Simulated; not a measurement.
# KCo2As2 (I4/mmm): magnetic orders compared

Aim: at the geometry relaxed with parallel moments, start KCo2As2 (I4/mmm) in several magnetic orders and compare their energies.

Computed with an electronic-structure code (DFT LDA, scalar-relativistic, plane waves, PAW, unless a step's input says otherwise).

## 1. Starting point

It takes space group I4/mmm (No. 139, tetragonal). Conventional cell: a = 3.674 Å, b = 3.674 Å, c = 13.191 Å, α = 90.00°, β = 90.00°, γ = 90.00°. K (site symmetry 4/mmm) has 8 As at 3.27 Å and 4 K at 3.67 Å as nearest neighbours. Around Co (site symmetry -4m2) lie 4 As at 2.26 Å and 4 Co at 2.60 Å. Around As (site symmetry 4mm) lie 4 Co at 2.26 Å and 4 K at 3.27 Å.

As a file:

```cif
data_structure
_symmetry_space_group_name_H-M 'I4/mmm'
_symmetry_Int_Tables_number 139
_cell_length_a 3.6742
_cell_length_b 3.6742
_cell_length_c 13.1914
_cell_angle_alpha 90.000
_cell_angle_beta 90.000
_cell_angle_gamma 90.000
_cell_volume 178.08
loop_
_atom_site_label
_atom_site_type_symbol
_atom_site_symmetry_multiplicity
_atom_site_Wyckoff_symbol
_atom_site_fract_x
_atom_site_fract_y
_atom_site_fract_z
_atom_site_occupancy
K1 K 2 a 0.00000 0.00000 0.00000 1
Co1 Co 4 d 0.00000 0.50000 0.25000 1
As1 As 4 e 0.00000 0.00000 0.34975 1
```

An earlier run at LDA left this cell at 17.808 Å³/atom and 0.00 GPa (14×14×14 mesh).

## 2. Antiferromagnetic, in the cell as typed

input.yaml reads:

```yaml
crystal:
  lattice:
    - [-1.8371081204, 1.8371081204, 6.5956973812]
    - [1.8371081204, -1.8371081204, 6.5956973812]
    - [1.8371081204, 1.8371081204, -6.5956973812]
  atoms:
    - { symbol: K, position: [0.0, 0.0, 0.0] }
    - { symbol: Co, position: [0.75, 0.25, 0.5], spin: 1.5 }
    - { symbol: Co, position: [0.25, 0.75, 0.5], spin: -1.5 }
    - { symbol: As, position: [0.3497453138, 0.3497453138, 0.0] }
    - { symbol: As, position: [0.6502546862, 0.6502546862, 0.0] }
basis:
  ecutwfc: 420
  ecutrho_ratio: 4
kpoints:
  mp_grid: { grid: [14, 14, 14] }
hamiltonian:
  xc: lda
scf:
  occupations: { method: gaussian, width: 0.05 }
  lower_state_search: "off"
output:
  forces: true
  stress: true
  eigenvalues: true
  populations: true
magnetization:
  spin_polarized: true
```

The run is started by

```console
$ dft run input.yaml --threads 4 --pin off --max-ram 10240MiB --backend cpu --events-out ev --progress --plain --runs-dir out
```

The program printed (excerpt; [...] marks lines left out):

```text
Warning: RAYON_NUM_THREADS=4 ignored (pool sized by the plan → 4); use --threads N
[...]
Pseudopotentials: kind: paw
Pseudopotential: K, paw, valence charge 9, recommended cutoff 420 eV (normal), K.paw
Pseudopotential: Co, paw, valence charge 17, recommended cutoff 420 eV (normal), Co.paw
Pseudopotential: As, paw, valence charge 15, recommended cutoff 420 eV (normal), As.paw
Functional definition: SPW92
[...]
Crystal: 5 atoms, lattice volume = 89.041 Å³
Basis set: ecut = 420 eV, 1723 PW (Γ), FFT grids on a1+a3, a2+a3, a3
Bands: 46, of which v1, the nominal top of the filled ones, is band 37 counted from 1 (36 counted from 0)
Symmetry: 8 space group operations
Space group: I-4m2 (ITA 119), of the structure as read, at distance tolerance 4.5e-5 Å
Magnetic group: BNS 139.538 (UNI 1198), of the structure as read, at distance tolerance 4.5e-5 Å
k-points: 244 of 2744 (time reversal used)
[...]
Starting moments: Σ|m| = 3 μB on 2 of 5 sites
Starting magnetic order: antiferromagnet; an inversion exchanges its spin sublattices: spin-degenerate at every k-point
[...]
SCF iter   1: F=—  HF=-21173.673225 eV  |F-HF|=—  |Δ(HF+E_count)|=         —  Δρ=9.79e-2 (↑9.79e-2 ↓9.79e-2)  dr2=2.35e1  dr2_m=3.08e0  M=-0.000 μB ∫|m|=1.059 μB  β_m=0.30  ethr=3.10e-3  ⟨swp⟩=7.1  Hψ=85873  notcnv=0  defer=91
[...]
spin=Collinear: Kerker preconditioning applied to the charge; magnetization (m = ρ↑ − ρ↓) channel mixes plain (no charge-response kernel on spin).
[...]
WARN: the starting moments were not kept: the SCF closed with an absolute magnetisation of 4.1e-6 μB, where they sum to 3 μB in size (2 sites). That is at most 0.1 of that sum. Measured as dr2_m measures the in/out step, that magnetisation stands 1.8e-11 eV from none, at or under the [...]
SCF converged after 21 iterations
Magnetization: 0.0000 μB (36.5000 up, 36.5000 down)
Absolute magnetization: 0.0000 μB (∫|ρ↑−ρ↓|, with the PAW one-centre terms)
Spin contamination: 0.0000 ħ² per cell (⟨S²⟩ above its minimum at these occupations)
Per-site moments (μB) at R_I (Å): [(4.048596080793247e-9, 1.347968301532174), (-1.8006482422457343e-6, 0.932126128107954), (1.8048456584091005e-6, 0.932126128107954), (5.0543663662997464e-9, 0.932126128107954), (5.05436637899367e-9, 0.932126128107954)]
Free energy (F): -21171.491932 eV
[...]
E sigma→0 (E₀):  -21171.490791 eV
Entropy (-TS):   -0.002281 eV (-0.456 meV/atom)
Fermi energy:    11.602110 eV
[...]
--- Forces (eV/Å), atoms counted from 1 ---
  atom   1  K     -0.00000000     0.00000000     0.00000000
  atom   2  Co    -0.00000000    -0.00000000     0.00000000
  atom   3  Co     0.00000000     0.00000000    -0.00000000
  atom   4  As     0.00000000     0.00000000    -0.00003530
  atom   5  As    -0.00000000    -0.00000000     0.00003530
[...]
--- Stress (GPa, compression-positive) ---
        0.000246       0.000000      -0.000000
        0.000000       0.000246      -0.000000
       -0.000000      -0.000000      -0.003102
  P = ⅓ Tr σ = -0.0009 GPa (-0.009 kbar)
--- Band table (eV; the first three rows and the last of 488) ---
[...]
--- Löwdin populations: 5 sites ---
  site symbol       q [e]    m [muB]
     0      K      8.2670     0.0000
     1     Co     16.6007    -0.0000
     2     Co     16.6007     0.0000
     3     As     15.4845     0.0000
     4     As     15.4845     0.0000
  spilling = 0.007707 (of n_electrons = 73.000000)
```

It took 1.9 min on 4 threads of Arm Neoverse V1, shared host; peak memory 1.4 GiB.

Read off: volume 17.808 Å³/atom, pressure 0.00 GPa, a metal on this mesh, no moment left.

In this order, neighbours among magnetic atoms: 0 of 4 parallel, 4 of 4 parallel (shell by shell, nearest first).

## 3. Ferromagnetic, larger cell

input.yaml reads:

```yaml
crystal:
  lattice:
    - [3.6742162409, 0.0, 0.0]
    - [0.0, 3.6742162409, 0.0]
    - [0.0, 0.0, 13.1913947624]
  atoms:
    - { symbol: K, position: [0.0, 0.0, 0.0] }
    - { symbol: Co, position: [0.0, 0.5, 0.25], spin: 1.5 }
    - { symbol: Co, position: [0.5, 0.0, 0.25], spin: 1.5 }
    - { symbol: As, position: [0.0, 0.0, 0.3497453138] }
    - { symbol: As, position: [0.0, 0.0, 0.6502546862] }
    - { symbol: K, position: [0.5, 0.5, 0.5] }
    - { symbol: Co, position: [0.5, 1.0, 0.75], spin: 1.5 }
    - { symbol: Co, position: [1.0, 0.5, 0.75], spin: 1.5 }
    - { symbol: As, position: [0.5, 0.5, 0.8497453138] }
    - { symbol: As, position: [0.5, 0.5, 1.1502546862] }
basis:
  ecutwfc: 420
  ecutrho_ratio: 4
kpoints:
  mp_grid: { grid: [8, 8, 4] }
hamiltonian:
  xc: lda
scf:
  occupations: { method: gaussian, width: 0.05 }
  lower_state_search: "off"
output:
  forces: true
  stress: true
  eigenvalues: true
  populations: true
magnetization:
  spin_polarized: true
```

The run is started by

```console
$ dft run input.yaml --threads 4 --pin off --max-ram 10240MiB --backend cpu --events-out ev --progress --plain --runs-dir out
```

The program printed (excerpt; [...] marks lines left out):

```text
Warning: RAYON_NUM_THREADS=4 ignored (pool sized by the plan → 4); use --threads N
[...]
[... 5 set-up lines as earlier in the session ...]
[...]
Crystal: 10 atoms, lattice volume = 178.082 Å³
Basis set: ecut = 420 eV, 3453 PW (Γ)
Bands: 92, of which v1, the nominal top of the filled ones, is band 73 counted from 1 (72 counted from 0)
Symmetry: 32 space group operations
Space group: I4/mmm (ITA 139), of the structure as read, at distance tolerance 5.6e-5 Å
Magnetic group: BNS 139.531 (UNI 1191), of the structure as read, at distance tolerance 5.6e-5 Å
k-points: 45 of 256
[...]
Starting moments: Σ|m| = 6 μB on 4 of 10 sites
[...]
WARN: the starting moments were not kept: the SCF closed with an absolute magnetisation of 1.8e-5 μB, where they sum to 6 μB in size (4 sites). That is at most 0.1 of that sum. Measured as dr2_m measures the in/out step, that magnetisation stands 4.2e-11 eV from none, at or under the [...]
  atom   1  K      0.00000000    -0.00000000     0.00000000
  atom   2  Co     0.00000000     0.00000000     0.00000000
  atom   3  Co    -0.00000000     0.00000000     0.00000000
  atom   4  As    -0.00000000     0.00000000    -0.00139697
  atom   5  As    -0.00000000     0.00000000     0.00139697
  atom   6  K      0.00000000    -0.00000000     0.00000000
  atom   7  Co     0.00000000     0.00000000     0.00000000
  atom   8  Co    -0.00000000     0.00000000     0.00000000
[...]
--- Stress (GPa, compression-positive) ---
        0.008016      -0.000000       0.000000
        0.000000       0.008016       0.000000
        0.000000       0.000000      -0.132129
  P = ⅓ Tr σ = -0.0387 GPa (-0.387 kbar)
--- Band table (eV; the first three rows and the last of 90) ---
[...]
--- Löwdin populations: 10 sites ---
  site symbol       q [e]    m [muB]
     0      K      8.2667    -0.0000
     1     Co     16.6004    -0.0000
     2     Co     16.6004    -0.0000
     3     As     15.4844     0.0000
     4     As     15.4844     0.0000
     5      K      8.2667    -0.0000
     6     Co     16.6004    -0.0000
     7     Co     16.6004    -0.0000
     8     As     15.4844     0.0000
     9     As     15.4844     0.0000
  spilling = 0.007724 (of n_electrons = 146.000000)
```

Wall time 48 s (4 threads of Arm Neoverse V1, shared host); peak memory 1.3 GiB.

In short: volume 17.808 Å³/atom, pressure -0.04 GPa, a metal on this mesh, no moment left.

## 4. Antiferromagnetic, propagation vector (1, 1, 1)

Changes to input.yaml since step 3:

```diff
@@ -8,3 +8,3 @@
     - { symbol: Co, position: [0.0, 0.5, 0.25], spin: 1.5 }
-    - { symbol: Co, position: [0.5, 0.0, 0.25], spin: 1.5 }
+    - { symbol: Co, position: [0.5, 0.0, 0.25], spin: -1.5 }
     - { symbol: As, position: [0.0, 0.0, 0.3497453138] }
@@ -12,3 +12,3 @@
     - { symbol: K, position: [0.5, 0.5, 0.5] }
-    - { symbol: Co, position: [0.5, 1.0, 0.75], spin: 1.5 }
+    - { symbol: Co, position: [0.5, 1.0, 0.75], spin: -1.5 }
     - { symbol: Co, position: [1.0, 0.5, 0.75], spin: 1.5 }
```

The run is started by

```console
$ dft run input.yaml --threads 4 --pin off --max-ram 10240MiB --backend cpu --events-out ev --progress --plain --runs-dir out
```

The program printed (excerpt; [...] marks lines left out):

```text
Warning: RAYON_NUM_THREADS=4 ignored (pool sized by the plan → 4); use --threads N
[...]
[... 5 set-up lines as earlier in the session ...]
[...]
Crystal: 10 atoms, lattice volume = 178.082 Å³
Basis set: ecut = 420 eV, 3453 PW (Γ)
Bands: 92, of which v1, the nominal top of the filled ones, is band 73 counted from 1 (72 counted from 0)
Symmetry: 16 space group operations
Space group: P42/mmc (ITA 131), of the structure as read, at distance tolerance 5.6e-5 Å
Magnetic group: BNS 131.446 (UNI 1106), of the structure as read, at distance tolerance 5.6e-5 Å
k-points: 45 of 256
[...]
Starting moments: Σ|m| = 6 μB on 4 of 10 sites
Starting magnetic order: antiferromagnet; a translation exchanges its spin sublattices: spin-degenerate at every k-point
[...]
WARN: the starting moments were not kept: the SCF closed with an absolute magnetisation of 5.5e-6 μB, where they sum to 6 μB in size (4 sites). That is at most 0.1 of that sum. Measured as dr2_m measures the in/out step, that magnetisation stands 9.2e-12 eV from none, at or under the [...]
  atom   1  K      0.00000000     0.00000000     0.00000000
  atom   2  Co     0.00000000     0.00000000    -0.00000000
  atom   3  Co     0.00000000     0.00000000     0.00000000
  atom   4  As     0.00000000     0.00000000    -0.00140806
  atom   5  As     0.00000000     0.00000000     0.00140806
  atom   6  K      0.00000000     0.00000000     0.00000000
  atom   7  Co     0.00000000     0.00000000     0.00000000
  atom   8  Co     0.00000000     0.00000000     0.00000000
[...]
--- Stress (GPa, compression-positive) ---
        0.007894       0.000000       0.000000
        0.000000       0.007894       0.000000
        0.000000       0.000000      -0.132145
  P = ⅓ Tr σ = -0.0388 GPa (-0.388 kbar)
--- Band table (eV; the first three rows and the last of 90) ---
[...]
--- Löwdin populations: 10 sites ---
  site symbol       q [e]    m [muB]
     0      K      8.2667    -0.0000
     1     Co     16.6004     0.0000
     2     Co     16.6004    -0.0000
     3     As     15.4844    -0.0000
     4     As     15.4844    -0.0000
     5      K      8.2667    -0.0000
     6     Co     16.6004    -0.0000
     7     Co     16.6004     0.0000
     8     As     15.4844    -0.0000
     9     As     15.4844    -0.0000
  spilling = 0.007724 (of n_electrons = 146.000000)
```

It took 59 s on 4 threads of Arm Neoverse V1, shared host; peak memory 1.3 GiB.

This gives: volume 17.808 Å³/atom, pressure -0.04 GPa, a metal on this mesh, no moment left.

In this order, neighbours among magnetic atoms: 0 of 4 parallel, 4 of 4 parallel (shell by shell, nearest first).

## 5. Antiferromagnetic, propagation vector (1, 1, 1)

Changes to input.yaml since step 4:

```diff
@@ -8,3 +8,3 @@
     - { symbol: Co, position: [0.0, 0.5, 0.25], spin: 1.5 }
-    - { symbol: Co, position: [0.5, 0.0, 0.25], spin: -1.5 }
+    - { symbol: Co, position: [0.5, 0.0, 0.25], spin: 1.5 }
     - { symbol: As, position: [0.0, 0.0, 0.3497453138] }
@@ -13,3 +13,3 @@
     - { symbol: Co, position: [0.5, 1.0, 0.75], spin: -1.5 }
-    - { symbol: Co, position: [1.0, 0.5, 0.75], spin: 1.5 }
+    - { symbol: Co, position: [1.0, 0.5, 0.75], spin: -1.5 }
     - { symbol: As, position: [0.5, 0.5, 0.8497453138] }
```

The run is started by

```console
$ dft run input.yaml --threads 4 --pin off --max-ram 10240MiB --backend cpu --events-out ev --progress --plain --runs-dir out
```

The program printed (excerpt; [...] marks lines left out):

```text
Warning: RAYON_NUM_THREADS=4 ignored (pool sized by the plan → 4); use --threads N
[...]
[... 5 set-up lines as earlier in the session ...]
[...]
Crystal: 10 atoms, lattice volume = 178.082 Å³
Basis set: ecut = 420 eV, 3453 PW (Γ)
Bands: 92, of which v1, the nominal top of the filled ones, is band 73 counted from 1 (72 counted from 0)
[... 1 set-up line as earlier in the session ...]
Space group: P4/nmm (ITA 129), of the structure as read, at distance tolerance 5.6e-5 Å
Magnetic group: BNS 129.422 (UNI 1082), of the structure as read, at distance tolerance 5.6e-5 Å
k-points: 45 of 256
[...]
Starting moments: Σ|m| = 6 μB on 4 of 10 sites
Starting magnetic order: antiferromagnet; a translation exchanges its spin sublattices: spin-degenerate at every k-point
[...]
WARN: the starting moments were not kept: the SCF closed with an absolute magnetisation of 1.9e-5 μB, where they sum to 6 μB in size (4 sites). That is at most 0.1 of that sum. Measured as dr2_m measures the in/out step, that magnetisation stands 7.6e-11 eV from none, at or under the [...]
  atom   1  K      0.00000000     0.00000000     0.00011957
  atom   2  Co     0.00000000     0.00000000    -0.00000000
  atom   3  Co    -0.00000000     0.00000000     0.00000000
  atom   4  As     0.00000000     0.00000000    -0.00132768
  atom   5  As     0.00000000     0.00000000     0.00146122
  atom   6  K      0.00000000     0.00000000    -0.00011957
  atom   7  Co    -0.00000000     0.00000000     0.00000000
  atom   8  Co    -0.00000000     0.00000000    -0.00000000
[...]
--- Stress (GPa, compression-positive) ---
        0.007909       0.000000       0.000000
        0.000000       0.007909       0.000000
        0.000000       0.000000      -0.132251
  P = ⅓ Tr σ = -0.0388 GPa (-0.388 kbar)
--- Band table (eV; the first three rows and the last of 90) ---
[...]
--- Löwdin populations: 10 sites ---
  site symbol       q [e]    m [muB]
     0      K      8.2667    -0.0000
     1     Co     16.6004    -0.0000
     2     Co     16.6004    -0.0000
     3     As     15.4844     0.0000
     4     As     15.4844    -0.0000
     5      K      8.2667    -0.0000
     6     Co     16.6003     0.0000
     7     Co     16.6003     0.0000
     8     As     15.4844    -0.0000
     9     As     15.4844     0.0000
  spilling = 0.007724 (of n_electrons = 146.000000)
```

Run time: 55 s. Hardware: 4 threads of Arm Neoverse V1, shared host; peak memory 1.3 GiB.

This gives: volume 17.808 Å³/atom, pressure -0.04 GPa, metallic, no moment left.

In this order, neighbours among magnetic atoms: 4 of 4 parallel, 4 of 4 parallel (shell by shell, nearest first).

## 6. Ferromagnetic, larger cell

input.yaml reads:

```yaml
crystal:
  lattice:
    - [1.8371081204, -1.8371081204, -6.5956973812]
    - [1.8371081204, -1.8371081204, 6.5956973812]
    - [-3.6742162409, -3.6742162409, 0.0]
  atoms:
    - { symbol: K, position: [0.0, 0.0, 0.0] }
    - { symbol: Co, position: [-0.5, 0.0, -0.25], spin: 1.5 }
    - { symbol: Co, position: [0.0, 0.5, -0.25], spin: 1.5 }
    - { symbol: As, position: [-0.3497453138, 0.3497453138, 0.0] }
    - { symbol: As, position: [-0.6502546862, 0.6502546862, 0.0] }
    - { symbol: K, position: [0.5, 0.5, 0.5] }
    - { symbol: Co, position: [0.0, 0.5, 0.25], spin: 1.5 }
    - { symbol: Co, position: [0.5, 1.0, 0.25], spin: 1.5 }
    - { symbol: As, position: [0.1502546862, 0.8497453138, 0.5] }
    - { symbol: As, position: [-0.1502546862, 1.1502546862, 0.5] }
basis:
  ecutwfc: 420
  ecutrho_ratio: 4
kpoints:
  mp_grid: { grid: [6, 6, 6] }
hamiltonian:
  xc: lda
scf:
  occupations: { method: gaussian, width: 0.05 }
  lower_state_search: "off"
output:
  forces: true
  stress: true
  eigenvalues: true
  populations: true
magnetization:
  spin_polarized: true
```

The run is started by

```console
$ dft run input.yaml --threads 4 --pin off --max-ram 10240MiB --backend cpu --events-out ev --progress --plain --runs-dir out
```

The program printed (excerpt; [...] marks lines left out):

```text
Warning: RAYON_NUM_THREADS=4 ignored (pool sized by the plan → 4); use --threads N
[...]
[... 5 set-up lines as earlier in the session ...]
[...]
Crystal: 10 atoms, lattice volume = 178.082 Å³
Basis set: ecut = 420 eV, 3487 PW (Γ)
Bands: 92, of which v1, the nominal top of the filled ones, is band 73 counted from 1 (72 counted from 0)
[... 2 set-up lines as earlier in the session ...]
Magnetic group: BNS 139.531 (UNI 1191), of the structure as read, at distance tolerance 5.6e-5 Å
k-points: 52 of 216
[...]
Starting moments: Σ|m| = 6 μB on 4 of 10 sites
[...]
WARN: the starting moments were not kept: the SCF closed with an absolute magnetisation of 7.6e-6 μB, where they sum to 6 μB in size (4 sites). That is at most 0.1 of that sum. Measured as dr2_m measures the in/out step, that magnetisation stands 1.7e-11 eV from none, at or under the [...]
  atom   1  K     -0.00000000     0.00000000     0.00000000
  atom   2  Co     0.00000000     0.00000000     0.00000000
  atom   3  Co     0.00000000    -0.00000000    -0.00000000
  atom   4  As     0.00000000    -0.00000000    -0.00296549
  atom   5  As     0.00000000     0.00000000     0.00296549
  atom   6  K      0.00000000    -0.00000000     0.00000000
  atom   7  Co     0.00000000     0.00000000     0.00000000
  atom   8  Co    -0.00000000    -0.00000000    -0.00000000
[...]
--- Stress (GPa, compression-positive) ---
       -0.016968       0.007414      -0.000000
        0.007414      -0.016968      -0.000000
        0.000000       0.000000      -0.067864
  P = ⅓ Tr σ = -0.0339 GPa (-0.339 kbar)
--- Band table (eV; the first three rows and the last of 104) ---
[...]
--- Löwdin populations: 10 sites ---
  site symbol       q [e]    m [muB]
     0      K      8.2669    -0.0000
     1     Co     16.6005    -0.0000
     2     Co     16.6005    -0.0000
     3     As     15.4849     0.0000
     4     As     15.4849     0.0000
     5      K      8.2669    -0.0000
     6     Co     16.6005    -0.0000
     7     Co     16.6005    -0.0000
     8     As     15.4849     0.0000
     9     As     15.4849     0.0000
  spilling = 0.007702 (of n_electrons = 146.000000)
```

Wall time 60 s (4 threads of Arm Neoverse V1, shared host); peak memory 1.4 GiB.

In short: volume 17.808 Å³/atom, pressure -0.03 GPa, no gap, no moment left.

(Part 1 of 2 ends here.)
